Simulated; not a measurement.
**GeNH2 (doublet): inputs that go wrong at a displaced geometry (v2)**

3 inputs are run for GeNH2 (doublet) as typed; the log has to tell whether the result can be used and what must change.

The runs use an electronic-structure code, Gaussian basis; the settings change from run to run.

15 further runs of the same task are left out: 6 that didn't finish, 9 set aside as unsound or not needed.

### Step 1. The geometry

The geometry is a PBE0/def2-TZVP stationary point (not a proven minimum) with its atoms shifted at random (size 0.100 Å). No spin-orbit coupling is included. The filled d shell of Ge may be among the frozen orbitals whatever the setting's name suggests; the logs give the count.

4 atoms, charge 0, spin multiplicity 2.

Atoms are counted from 1 here; the program's logs count them from 0.

Bond lengths: Ge1–N2 1.812 Å, N2–H3 0.990 Å, N2–H4 1.090 Å. Angles: Ge1–N2–H3 125.0°, Ge1–N2–H4 119.4°, H3–N2–H4 112.4°.

### Step 2. Try 1

in.yaml

```yaml
crystal:
  periodic: [false, false, false]
  atoms:
    - {symbol: Ge, position_ang: [0.027108, -0.000148, 0.338987]}
    - {symbol: N, position_ang: [-0.137766, 0.008226, -1.465824]}
    - {symbol: H, position_ang: [-0.061146, 0.811905, -2.039307]}
    - {symbol: H, position_ang: [0.021963, -0.915570, -2.021093]}
basis:
  gaussian: {orbitals: 6-31G}
magnetization: {spin_polarized: false, initial_magnetization: 1}
correlation: {method: sc_nevpt2, electrons: outside_noble_gas, active_space: {window: {electrons: 3, orbitals: 3}, places: [1, 2]}}
```

The run is started by

```console
$ dft run in.yaml --threads 1 --pin off --events-out ev --progress --plain --max-ram 2393MiB
```

The log of the run:

```text
Error: invalid value for `correlation.active_space`: name one of window, places and ras
```

It took 0.03 s on 1 thread of Arm Neoverse V2, shared host.

Diagnosis: The run was refused. The active space is defined twice. To mend it, keep one definition.

### Step 3. Try 2

in.yaml

```yaml
crystal:
  periodic: [false, false, false]
  atoms:
    - {symbol: Ge, position_ang: [0.027108, -0.000148, 0.338987]}
    - {symbol: N, position_ang: [-0.137766, 0.008226, -1.465824]}
    - {symbol: H, position_ang: [-0.061146, 0.811905, -2.039307]}
    - {symbol: H, position_ang: [0.021963, -0.915570, -2.021093]}
basis:
  gaussian: {orbitals: def2-SVPD}
magnetization: {spin_polarized: false, initial_magnetization: 1}
correlation: {method: ccsd(t), electrons: outside_noble_gas}
output: {forces: true}
```

Launched as before.

The log of the run:

```text
Error: YAML parse error: error: line 11 column 23: unknown variant `ccsd(t)`, expected one of mp2, rpa, ccsd, ccsd_t, bccd, bccd_t, ccsdt, ccsdt_q, ccsdt_q_b, ccsdtq, fci, sc_nevpt2, fic_nevpt4_sd, fic_mrcisd_q, fic_mrcisd_q_relaxed
  --> <input>:11:23
   |
 9 |   gaussian: {orbitals: def2-SVPD}
10 | magnetization: {spin_polarized: false, initial_magnetization: 1}
11 | correlation: {method: ccsd(t), electrons: outside_noble_gas}
   |                       ^ unknown variant `ccsd(t)`, expected one of mp2, rpa, ccsd, ccsd_t, bccd, bccd_t, ccsdt, ccsdt_q, ccsdt_q_b, ccsdtq, fci, sc_nevpt2, fic_nevpt4_sd, fic_mrcisd_q, fic_mrcisd_q_relaxed
12 | output: {forces: true}
   |
```

Run time: 0.03 s. Hardware: 1 thread of Arm Neoverse V2, shared host.

Diagnosis: The run was refused. The method's name isn't one that the program knows. Cure: name one from the list in the message.

### Step 4. Try 3

in.yaml

```yaml
crystal:
  periodic: [false, false, false]
  atoms:
    - {symbol: Ge, position_ang: [0.027108, -0.000148, 0.338987]}
    - {symbol: N, position_ang: [-0.137766, 0.008226, -1.465824]}
    - {symbol: H, position_ang: [-0.061146, 0.811905, -2.039307]}
    - {symbol: H, position_ang: [0.021963, -0.915570, -2.021093]}
basis:
  gaussian: {orbitals: def2-TZVPP}
magnetization: {spin_polarized: false, initial_magnetization: 1}
correlation: {method: ccsdtq, electrons: all}
output: {forces: true}
```

The command is unchanged.

The log of the run:

```text
Functional definition: HF
  name "HF"
  cite "Fock, Z. Phys. 61, 126 (1930) doi:10.1007/BF01340294"
  parent pbe
  exchange = exact_x
  correlation = 0
1315 factors; integrals over basis functions are off by at most 2.1e-7 eV
mean field evaluation 1: about -57984.6436 eV, gradient 3.3e1 eV
mean field evaluation 2: about -57984.6453 eV, gradient 3.3e1 eV
mean field evaluation 4: about -57987.0019 eV, gradient 2.4e0 eV
mean field evaluation 8: about -57987.0248 eV, gradient 3.3e-4 eV
mean field evaluation 16: about -57987.0233 eV, gradient 2.1e-1 eV
mean field evaluation 32: about -57987.0152 eV, gradient 4.0e-1 eV
mean field evaluation 64: about -57986.2589 eV, gradient 2.7e-1 eV
mean field -57987.02478360 eV, -2130.9838557801 hartree, gradient 5.2e-6 eV, S^2 0.750000; 6 other end points of the search recorded, 0 dependent functions left out
mean field evaluation 96: about -57985.9847 eV, gradient 1.7e1 eV
determinant -57987.02478360 eV, -2130.9838557801 hartree, with singles and doubles -58003.15998844 eV, -2131.5768136211 hartree
determinant -57986.25898430 eV, -2130.9557131749 hartree, with singles and doubles -58002.31994502 eV, -2131.5459425950 hartree
reference -57987.02478360 eV, -2130.9838557801 hartree; 21, 20 occupied and 86, 87 virtual orbitals, 1315 factors
```

Wall time 99 s (1 thread of Arm Neoverse V2, shared host).

Diagnosis: The run was cut at its time limit. The job is too large for the time given. Cure: a smaller basis or space, or a lower level; a longer limit helps only where the log shows it near its end.

### Step 5. How the runs ended

| try | level | ended | cause | time |
| --- | --- | --- | --- | --- |
| 1 | NEVPT2(3,3)/6-31G | refused | the active space is defined twice | 0.03 s |
| 2 | 'ccsd(t)'/def2-SVPD | refused | the method's name isn't one that the program knows | 0.03 s |
| 3 | CCSDTQ on ROHF/def2-TZVPP | cut at its time limit | the job is too large for the time given | 99 s |

2 refused, 1 cut at its time limit.
